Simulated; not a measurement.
# InSe: response properties, part 3 of 4

This session takes InSe and sets out to derive Grüneisen parameters and follow cell and modes under pressure.

DFT LDA, scalar-relativistic, plane waves, PAW. Earlier steps stand in the parts before.

**5. The cell under 25 GPa**

A COD entry behind a cell of this session may itself be a prediction, so a difference from it is no test against experiment.

At a set pressure the run lowers the enthalpy E + PV, so the energy alone may rise along the way.

input.yaml

```yaml
crystal:
  lattice:
    - [1.8961885705, 1.0947649816, 7.6586075772]
    - [-1.8961885705, 1.0947649816, 7.6586075772]
    - [0.0, -2.1895299632, 7.6586075772]
  atoms:
    - { symbol: In, position: [-0.0013180605, -0.0013180605, -0.0013180605] }
    - { symbol: In, position: [0.113756769, 0.113756769, 0.113756769] }
    - { symbol: Se, position: [0.60763927, 0.60763927, 0.60763927] }
    - { symbol: Se, position: [0.8376220213, 0.8376220213, 0.8376220213] }
basis:
  ecutwfc: 420
kpoints:
  mp_grid: { grid: [12, 12, 12] }
hamiltonian:
  xc: lda
scf:
  occupations: { method: fixed }
output:
  forces: true
  stress: true
  eigenvalues: true
relax:
  adjacent_minimum: "off"
  f_tol: 0.001
  max_steps: 60
  cell: { stress_tol: 0.02, p_target: 25.0 }
```

On the command line:

```sh
$ dft run input.yaml --threads 2 --pin off --max-ram 6144MiB --backend cpu --events-out ev --progress --plain --runs-dir out
```

The program printed:

```text
Warning: RAYON_NUM_THREADS=2 ignored (pool sized by the plan → 2); use --threads N
basis.fft_grid_basis auto: the FFT boxes are laid along the combinations [[1, 0, -1], [0, 1, -1], [0, 0, 1]] of the cell's own vectors, 3.792, 3.792 and 7.965 Å long. The dense box has 27×27×54 points. Along the cell's own vectors, as sized, it would have 54×54×54, 4.00 times as many. Of the 6 symmetry operations that the crystal satisfies within crystal.symmetry.tolerance (time reversal apart; of a slab, those that keep its plane) the dense box along the cell's own vectors carries 6, and the one as laid loses 4 of those. basis.fft_grid_basis: typed keeps the cell's own vectors: state it where this run's energies or levels are differenced outside the engine with another run's, or held beside a run that keeps those vectors.
Engine: dft, x86_64-unknown-linux-gnu
Pseudopotentials: kind: paw
Pseudopotential: In, paw, valence charge 13, recommended cutoff 420 eV (normal), In.paw
Pseudopotential: Se, paw, valence charge 16, recommended cutoff 420 eV (normal), Se.paw
Functional definition: SPW92
  exchange = slater_x
  correlation = pw_c
Crystal: 4 atoms, lattice volume = 95.390 Å³
Basis set: ecut = 420 eV, 1879 PW (Γ), FFT grids on a1−a3, a2−a3, a3
Bands: 35, of which v1, the nominal top of the filled ones, is band 29 counted from 1 (28 counted from 0)
Symmetry: 6 space group operations
Space group: R3m (ITA 160), of the structure as read, at distance tolerance 4.6e-5 Å
k-points: 189 of 1728 (time reversal used)
Non-local potential: In, projectors of the file, l = 0: 2, l = 1: 2, l = 2: 2, l = 3: 2
Non-local potential: Se, projectors of the file, l = 0: 2, l = 1: 2, l = 2: 3, l = 3: 1
PAW form: soft (Blöchl's): semilocal exchange-correlation on the pseudo side does not see the compensation charge
PAW frozen core: In, regenerated for the run's functional, and the local potential with it (the file was generated under x = pbe(κ = 0.804, μ = 0.2195149727645171), c = pbe(β = 0.06672455060314922))
PAW frozen core: Se, regenerated for the run's functional, and the local potential with it (the file was generated under x = pbe(κ = 0.804, μ = 0.2195149727645171), c = pbe(β = 0.06672455060314922))
PAW one-centre angular grid: In, 590 points (default); XC on 64 Gauss nodes
PAW one-centre angular grid: Se, 590 points (default); XC on 64 Gauss nodes
Initial density: superposition of atomic densities (neutral atoms: chi_scale 0, normalization atom), corrected by the library's trained network
Initial wavefunctions: pseudopotential atomic-orbital guess
Functional: x = slater, c = lda
SCF iter   1: F=—  HF=-21682.444660 eV  |F-HF|=—  |Δ(HF+E_count)|=         —  Δρ=7.51e-3  dr2=6.12e-2  ethr=1.77e-3  ⟨swp⟩=5.0  Hψ=24343  notcnv=0  defer=753
preconditioner: auto → Resta (q_TF=auto, 2.511 Å⁻¹)  ε∞=3.7  [insulator: Δε(μ)=0.608 eV  Ē_g=14.359 eV  n_scr=30 (ndim 8)  ℏωp=23.4 eV  f_vac=0.023  ε∞_Penn≈3.7]
SCF iter   2: F=—  HF=-21682.429291 eV  |F-HF|=—  |Δ(HF+E_count)|=   1.54e-2  Δρ=3.18e-3  dr2=5.45e-3  ethr=1.05e-4  ⟨swp⟩=2.8  Hψ=11229  notcnv=0  defer=752
SCF iter   3: F=—  HF=-21682.427893 eV  |F-HF|=—  |Δ(HF+E_count)|=   1.40e-3  Δρ=9.60e-4  dr2=6.64e-4  ethr=9.40e-6  ⟨swp⟩=2.0  Hψ=10363  notcnv=0  defer=756
SCF iter   4: F=—  HF=-21682.427767 eV  |F-HF|=—  |Δ(HF+E_count)|=   1.26e-4  Δρ=2.68e-4  dr2=5.14e-5  ethr=1.14e-6  ⟨swp⟩=2.7  Hψ=11180  notcnv=0  defer=756
SCF iter   5: F=—  HF=-21682.427762 eV  |F-HF|=—  |Δ(HF+E_count)|=   4.93e-6  Δρ=4.83e-5  dr2=2.13e-6  ethr=8.86e-8  ⟨swp⟩=2.0  Hψ=11877  notcnv=0  defer=223
SCF iter   6: F=—  HF=-21682.427762 eV  |F-HF|=—  |Δ(HF+E_count)|=   4.79e-8  Δρ=1.53e-5  dr2=2.44e-7  ethr=3.67e-9  ⟨swp⟩=2.0  Hψ=11875  notcnv=0  defer=225
SCF iter   7: F=-21682.427762 eV  HF=-21682.427762 eV  |F-HF|=1.36e-9  |Δ(HF+E_count)|=   1.06e-8  Δρ=4.21e-6  dr2=2.19e-8  ethr=1.72e-10  ⟨swp⟩=10.0  Hψ=34850  notcnv=0
SCF 1 converged in 7 iterations: F = -21682.427762 eV  dr2 = 2.19e-8
relax step   1: F+E_penalty+E_count = -21682.42776238 eV  Δ(F+E_penalty+E_count) = +0.000e0 eV  max|allowed force component| = 7.242e-4 eV/Å  Δτ_max = 0.0000 Å  P = +7.993 GPa  Ω = 95.390 Å³  (7 SCF iters, dr2 threshold 1.00e-7 eV, accepted)
Crystal: 4 atoms, lattice volume = 82.276 Å³
Basis set: ecut = 420 eV, 1591 PW (Γ), FFT grids on a1−a3, a2−a3, a3
Initial density: handed on by an earlier stage of this run
Initial wavefunctions: those handed on with the density
iter 1 solved again at ethr=1.07e-3 eV; its pass at ethr=3.10e-3 eV (dr2=6.20e-1 eV) is discarded
SCF iter   1: F=—  HF=-21681.320056 eV  |F-HF|=—  |Δ(HF+E_count)|=         —  Δρ=1.11e-2  dr2=6.22e-1  ethr=1.07e-3  ⟨swp⟩=1.0  Hψ=28499  notcnv=0  defer=244
preconditioner: auto → Resta (q_TF=auto, 2.574 Å⁻¹)  ε∞=3.8  [insulator: Δε(μ)=0.103 eV  Ē_g=15.091 eV  n_scr=28 (ndim 8)  ℏωp=25.2 eV  f_vac=0.000  ε∞_Penn≈3.8]
SCF iter   2: F=—  HF=-21681.206711 eV  |F-HF|=—  |Δ(HF+E_count)|=   1.13e-1  Δρ=4.54e-3  dr2=1.93e-2  ethr=1.07e-3  ⟨swp⟩=2.5  Hψ=7770  notcnv=0  defer=736
SCF iter   3: F=—  HF=-21681.201953 eV  |F-HF|=—  |Δ(HF+E_count)|=   4.76e-3  Δρ=2.23e-3  dr2=3.76e-3  ethr=3.33e-5  ⟨swp⟩=3.0  Hψ=13143  notcnv=0  defer=756
SCF iter   4: F=—  HF=-21681.201257 eV  |F-HF|=—  |Δ(HF+E_count)|=   6.96e-4  Δρ=5.62e-4  dr2=3.13e-4  ethr=6.48e-6  ⟨swp⟩=2.8  Hψ=11434  notcnv=0  defer=756
SCF iter   5: F=—  HF=-21681.201194 eV  |F-HF|=—  |Δ(HF+E_count)|=   6.26e-5  Δρ=1.72e-4  dr2=2.37e-5  ethr=5.40e-7  ⟨swp⟩=2.0  Hψ=11986  notcnv=0  defer=713
SCF iter   6: F=—  HF=-21681.201197 eV  |F-HF|=—  |Δ(HF+E_count)|=   2.04e-6  Δρ=4.25e-5  dr2=1.32e-6  ethr=4.09e-8  ⟨swp⟩=3.0  Hψ=11677  notcnv=0  defer=715
SCF iter   7: F=-21681.201197 eV  HF=-21681.201197 eV  |F-HF|=3.48e-8  |Δ(HF+E_count)|=   5.48e-7  Δρ=1.12e-5  dr2=8.81e-8  ethr=6.90e-10  ⟨swp⟩=10.3  Hψ=34369  notcnv=0
SCF 2 converged in 7 iterations: F = -21681.201197 eV  dr2 = 8.81e-8
relax step   2: F+E_penalty+E_count = -21681.20119703 eV  Δ(F+E_penalty+E_count) = +1.227e0 eV  max|allowed force component| = 3.990e-1 eV/Å  Δτ_max = 0.0677 Å  P = +24.625 GPa  Ω = 82.276 Å³  energy of the carried Pulay correction = +3.375e-3 eV  (7 SCF iters, dr2 threshold 4.00e-7 eV, accepted)
Crystal: 4 atoms, lattice volume = 81.113 Å³
Basis set: ecut = 420 eV, 1573 PW (Γ), FFT grids on a1−a3, a2−a3, a3
iter 1 solved again at ethr=3.96e-5 eV; its pass at ethr=3.10e-3 eV (dr2=2.30e-2 eV) is discarded
SCF iter   1: F=—  HF=-21681.062741 eV  |F-HF|=—  |Δ(HF+E_count)|=         —  Δρ=3.14e-3  dr2=2.30e-2  ethr=3.96e-5  ⟨swp⟩=1.2  Hψ=32588  notcnv=0  defer=747
preconditioner: auto → Resta (q_TF=auto, 2.580 Å⁻¹)  ε∞=3.9  [insulator: Δε(μ)=0.165 eV  Ē_g=15.027 eV  n_scr=30 (ndim 8)  ℏωp=25.4 eV  f_vac=0.002  ε∞_Penn≈3.9]
SCF iter   2: F=—  HF=-21681.057873 eV  |F-HF|=—  |Δ(HF+E_count)|=   4.87e-3  Δρ=1.27e-3  dr2=1.43e-3  ethr=3.96e-5  ⟨swp⟩=2.4  Hψ=7784  notcnv=0  defer=756
SCF iter   3: F=—  HF=-21681.057438 eV  |F-HF|=—  |Δ(HF+E_count)|=   4.35e-4  Δρ=5.19e-4  dr2=2.17e-4  ethr=2.47e-6  ⟨swp⟩=3.0  Hψ=12210  notcnv=0  defer=756
SCF iter   4: F=—  HF=-21681.057407 eV  |F-HF|=—  |Δ(HF+E_count)|=   3.13e-5  Δρ=1.47e-4  dr2=1.65e-5  ethr=3.74e-7  ⟨swp⟩=2.0  Hψ=12235  notcnv=0  defer=756
SCF iter   5: F=—  HF=-21681.057405 eV  |F-HF|=—  |Δ(HF+E_count)|=   2.24e-6  Δρ=4.25e-5  dr2=1.39e-6  ethr=2.84e-8  ⟨swp⟩=2.0  Hψ=11856  notcnv=0  defer=756
SCF iter   6: F=-21681.057405 eV  HF=-21681.057405 eV  |F-HF|=1.92e-8  |Δ(HF+E_count)|=   3.53e-7  Δρ=9.76e-6  dr2=9.41e-8  ethr=6.90e-10  ⟨swp⟩=10.0  Hψ=36330  notcnv=0
SCF 3 converged in 6 iterations: F = -21681.057405 eV  dr2 = 9.41e-8
relax step   3: F+E_penalty+E_count = -21681.05740455 eV  Δ(F+E_penalty+E_count) = +1.438e-1 eV  max|allowed force component| = 1.730e-1 eV/Å  Δτ_max = 0.0264 Å  P = +25.503 GPa  Ω = 81.113 Å³  energy of the carried Pulay correction = +3.698e-3 eV  (6 SCF iters, dr2 threshold 4.00e-7 eV, accepted)
[... from here on, the SCF cycles and remarks between the steps are left out ...]
relax step   4: F+E_penalty+E_count = -21681.03787097 eV  Δ(F+E_penalty+E_count) = +1.953e-2 eV  max|allowed force component| = 3.334e-2 eV/Å  Δτ_max = 0.0141 Å  P = +24.971 GPa  Ω = 80.953 Å³  energy of the carried Pulay correction = +3.743e-3 eV  (5 SCF iters, dr2 threshold 4.00e-7 eV, accepted)
relax step   5: F+E_penalty+E_count = -21681.03627339 eV  Δ(F+E_penalty+E_count) = +1.598e-3 eV  max|allowed force component| = 7.364e-3 eV/Å  Δτ_max = 0.0025 Å  P = +25.022 GPa  Ω = 80.941 Å³  energy of the carried Pulay correction = +3.746e-3 eV  (4 SCF iters, dr2 threshold 1.43e-7 eV, accepted)
relax step   6: F+E_penalty+E_count = -21681.03894677 eV  Δ(F+E_penalty+E_count) = -2.673e-3 eV  max|allowed force component| = 3.752e-3 eV/Å  Δτ_max = 0.0003 Å  P = +24.987 GPa  Ω = 80.958 Å³  energy of the carried Pulay correction = +3.742e-3 eV  (4 SCF iters, dr2 threshold 3.39e-9 eV, accepted)
relax step   7: F+E_penalty+E_count = -21681.03794036 eV  Δ(F+E_penalty+E_count) = +1.006e-3 eV  max|allowed force component| = 5.542e-5 eV/Å  Δτ_max = 0.0001 Å  P = +25.000 GPa  Ω = 80.952 Å³  energy of the carried Pulay correction = +3.743e-3 eV  (4 SCF iters, dr2 threshold 8.80e-10 eV, accepted)
relax step   8: F+E_penalty+E_count = -21681.03475815 eV  Δ(F+E_penalty+E_count) = +3.182e-3 eV  max|allowed force component| = 1.038e-3 eV/Å  Δτ_max = 0.0000 Å  P = +24.986 GPa  Ω = 80.952 Å³  stress off target by 1.85e-2 GPa  SCF on the basis re-selected at this cell (its energy is not comparable with the rows above)  (7 SCF iters)
relax step   9: F+E_penalty+E_count = -21681.03475822 eV  Δ(F+E_penalty+E_count) = -6.799e-8 eV  max|allowed force component| = 2.576e-4 eV/Å  Δτ_max = 0.0001 Å  P = +24.984 GPa  Ω = 80.952 Å³  (4 SCF iters, dr2 threshold 6.74e-11 eV, accepted)
relax step  10: F+E_penalty+E_count = -21681.03288725 eV  Δ(F+E_penalty+E_count) = +1.871e-3 eV  max|allowed force component| = 6.956e-5 eV/Å  Δτ_max = 0.0001 Å  P = +25.000 GPa  Ω = 80.940 Å³  energy of the carried Pulay correction = +3.508e-6 eV  (4 SCF iters, dr2 threshold 1.16e-9 eV, accepted)
iter 1 solved again at ethr=3.77e-9 eV; its pass at ethr=3.10e-3 eV (dr2=2.18e-6 eV) is discarded
SCF iter   1: F=—  HF=-21681.032882 eV  |F-HF|=—  |Δ(HF+E_count)|=         —  Δρ=5.11e-5  dr2=4.41e-8  ethr=3.77e-9  ⟨swp⟩=3.2  Hψ=43656  notcnv=0  defer=756
preconditioner: auto → Resta (q_TF=auto, 2.581 Å⁻¹)  ε∞=3.9  [insulator: Δε(μ)=0.150 eV  Ē_g=14.992 eV  n_scr=30 (ndim 8)  ℏωp=25.4 eV  f_vac=0.002  ε∞_Penn≈3.9]
SCF iter   2: F=—  HF=-21681.032883 eV  |F-HF|=—  |Δ(HF+E_count)|=   1.27e-6  Δρ=2.58e-5  dr2=1.13e-8  ethr=7.60e-11  ⟨swp⟩=1.1  Hψ=6389  notcnv=0  defer=756
SCF iter   3: F=—  HF=-21681.032883 eV  |F-HF|=—  |Δ(HF+E_count)|=   4.36e-7  Δρ=3.81e-7  dr2=2.21e-10  ethr=1.95e-11  ⟨swp⟩=1.0  Hψ=6370  notcnv=0  defer=756
SCF iter   4: F=-21681.032883 eV  HF=-21681.032883 eV  |F-HF|=7.28e-12  |Δ(HF+E_count)|=  3.64e-11  Δρ=8.19e-8  dr2=5.65e-12  ethr=1.00e-12  ⟨swp⟩=10.0  Hψ=47199  notcnv=0
SCF 11 converged in 4 iterations: F = -21681.032883 eV  dr2 = 5.65e-12
relax step  11: F+E_penalty+E_count = -21681.03288336 eV  Δ(F+E_penalty+E_count) = +3.886e-6 eV  max|allowed force component| = 5.968e-5 eV/Å  Δτ_max = 0.0000 Å  P = +25.000 GPa  Ω = 80.940 Å³  stress off target by 8.14e-4 GPa  SCF on the basis re-selected at this cell (its energy is not comparable with the rows above)  (4 SCF iters)
basis re-selected at this cell: Δ(F+E_penalty+E_count) = +3.886e-6 eV, ΔP = +0.000 GPa vs the last step (what re-selecting the basis moved, of the pressure what is left beyond the Pulay correction that the steps carried, after the strain that the cell walked since its last selection, with what the two solves' SCF thresholds leave and, on support functions, any second-order correction that the steps lacked; it is no measure of the basis error at this ecutwfc). This SCF's stress stands 8.14e-4 GPa from its target on what of the cell is left free (relax.cell.stress_tol is 2.00e-2 GPa) and its largest allowed force component is 5.97e-5 eV/Å (relax.f_tol is 1.00e-3 eV/Å): within both
SCF converged after 4 iterations
Free energy (F): -21681.032883 eV
Harris-Foulkes:  -21681.032883 eV  (|F-HF|=7.28e-12)
Internal energy: -21681.032883 eV  (E = F + TS)
E sigma→0 (E₀):  -21681.032883 eV
Fermi energy:    12.813232 eV
--- Per-component energies (eV) ---
  E_band       = -644.311653
  E_kinetic    = 744.465939
  E_local      = -6727.062458  (includes V_loc(G=0)·N_el)
  E_nonlocal   = -438.002550
  E_hartree    = 3182.309616
  E_xc         = -643.506933
  E_vxc        = -410.931160  (∫ρ·V_xc dr)
  E_paw        = -11683.667660  (= ΣΔE_a)
  E_vpaw       = -177.399489  (= ΣTr[D̂ρ^β])
  E_aug_tail   = -0.001163  (compensation charges beyond the density's cutoff)
  E_ewald      = -6120.571472
  E_core_change = 5.003797  (= ΣΔE_core)
  E_smearing   = -0.000000  (= −TS)
  E_closure    = -0.000000  (closes the sum)
  Σ components = -21681.032883   (vs F -21681.032883, Δ=0.00e0)
--- Forces (eV/Å), atoms counted from 1 ---
  atom   1  In    -0.00000000     0.00000000    -0.00006054
  atom   2  In    -0.00000000     0.00000000     0.00004678
  atom   3  Se     0.00000000     0.00000000    -0.00002039
  atom   4  Se     0.00000000    -0.00000000     0.00003068
  max |Σ_I F_I| component: 3.47e-6 eV/Å
--- Stress (GPa, compression-positive) ---
       24.999728      -0.000000      -0.000000
       -0.000000      24.999728      -0.000000
       -0.000000      -0.000000      25.000814
  P = ⅓ Tr σ = 25.0001 GPa (250.001 kbar)
--- Band table (eV; the first three rows and the last of 189) ---
  k-point 0: bands = ["-35.4890", "-35.4829", "-35.4829", "-35.4691", "-35.4649", "-35.4649", "-35.4442", "-35.4442", "-35.4361", "-35.4361", "-3.4149", "-3.0558", "-2.6525", "-2.6525", "-2.4702", "-2.4702", "-2.4475", "-2.4475", "-2.2731", "-2.1297", "-2.1297", "-1.5497", "3.6929", "9.0553", "9.3418", "11.1899", "11.1899", "12.0964", "12.0964", "16.1315", "16.5236", "16.7070", "18.0354", "18.0354", "19.0263"]
  k-point 1: bands = ["-35.4890", "-35.4829", "-35.4829", "-35.4690", "-35.4649", "-35.4649", "-35.4442", "-35.4441", "-35.4361", "-35.4360", "-3.4060", "-3.0529", "-2.6523", "-2.5894", "-2.5458", "-2.4719", "-2.4578", "-2.4342", "-2.2567", "-2.1315", "-2.0925", "-1.4192", "3.8048", "8.7019", "9.4370", "10.9964", "11.0107", "11.6115", "12.0251", "16.2740", "16.6931", "16.9780", "17.5707", "18.0327", "18.5734"]
  k-point 2: bands = ["-35.4888", "-35.4829", "-35.4829", "-35.4689", "-35.4650", "-35.4648", "-35.4443", "-35.4438", "-35.4361", "-35.4357", "-3.3944", "-3.0433", "-2.7276", "-2.6543", "-2.5066", "-2.4213", "-2.3979", "-2.3343", "-2.2538", "-2.1358", "-2.0256", "-1.0837", "4.1340", "7.8900", "9.3438", "10.1915", "10.6070", "11.3438", "11.7827", "15.6632", "16.0268", "17.0891", "17.8122", "18.1043", "18.7468"]
  k-point 188: bands = ["-35.4890", "-35.4829", "-35.4829", "-35.4691", "-35.4649", "-35.4649", "-35.4442", "-35.4442", "-35.4361", "-35.4361", "-3.3443", "-3.0592", "-2.6544", "-2.6544", "-2.4707", "-2.4707", "-2.4458", "-2.4458", "-2.1286", "-2.1286", "-2.0772", "-1.9584", "5.0886", "5.8879", "11.1208", "11.1208", "12.1989", "12.1989", "12.4306", "14.0075", "16.3901", "17.7059", "17.7059", "18.5253", "19.5271"]
--- Relaxed structure (9 steps of the walk, 9 accepted, 2 SCFs on fresh bases) ---
  F+E_penalty+E_count = -21681.03288336 eV   max|allowed force component| = 5.968e-5 eV/Å   (the final SCF, on the basis selected at the relaxed cell)
  cell:  # Å, volume = 80.9398 Å³
    - [1.7672872178762933, 1.020343750976263, 7.480962251140627]
    - [-1.7672872178762933, 1.020343750976263, 7.480962251140627]
    - [-2.6781057817133516e-33, -2.0406875019525246, 7.480962251140627]
  atoms:
    - { symbol: In, position: [-3.742463512683572e-5, -3.742463512683572e-5, -3.7424635126835205e-5] }
    - { symbol: In, position: [0.11262943701516057, 0.11262943701516057, 0.11262943701516057] }
    - { symbol: Se, position: [0.60324608460828, 0.60324608460828, 0.6032460846082801] }
    - { symbol: Se, position: [0.8418619028116856, 0.8418619028116856, 0.8418619028116857] }
```

Wall time 5.8 min (2 threads of Intel Xeon Platinum 8259CL at 2.50GHz (Skylake/Cascade Lake), shared host); peak memory 0.79 GiB.

Relaxation path:

```csv
step,energy from step 1 (eV/cell),largest force component (eV/Å),pressure (GPa),volume (Å³)
1,0.0000,0.0007,7.99,95.39
2,1.2266,0.3990,24.62,82.28
3,1.3704,0.1730,25.50,81.11
4,1.3899,0.0333,24.97,80.95
5,1.3915,0.0074,25.02,80.94
6,1.3888,0.0038,24.99,80.96
7,1.3898,0.0001,25.00,80.95
8,1.3930,0.0010,24.99,80.95
9,1.3930,0.0003,24.98,80.95
10,1.3949,0.0001,25.00,80.94
11,1.3949,0.0001,25.00,80.94
```

Step 1 is the start. Steps 8, 11 each repeat the geometry before them on a plane-wave basis chosen anew, so the energy can jump there without any move.

Lengths and angles in the start's conventional setting:

«Before» is this run's own start.

|  | before | after | change |
| --- | --- | --- | --- |
| a (Å) | 3.792 | 3.535 | -6.8 % |
| b (Å) | 3.792 | 3.535 | -6.8 % |
| c (Å) | 22.976 | 22.443 | -2.3 % |
| volume (Å³/atom) | 23.85 | 20.23 | -15.1 % |
| shortest distance (Å) | 2.554 | 2.477 | -3.0 % |
| space group (0.01 Å) | R3m | R3m | same |

The run keeps the 6 symmetry operations of the start, so it could not have lowered the symmetry.

(Continued in part 4 of 4.)
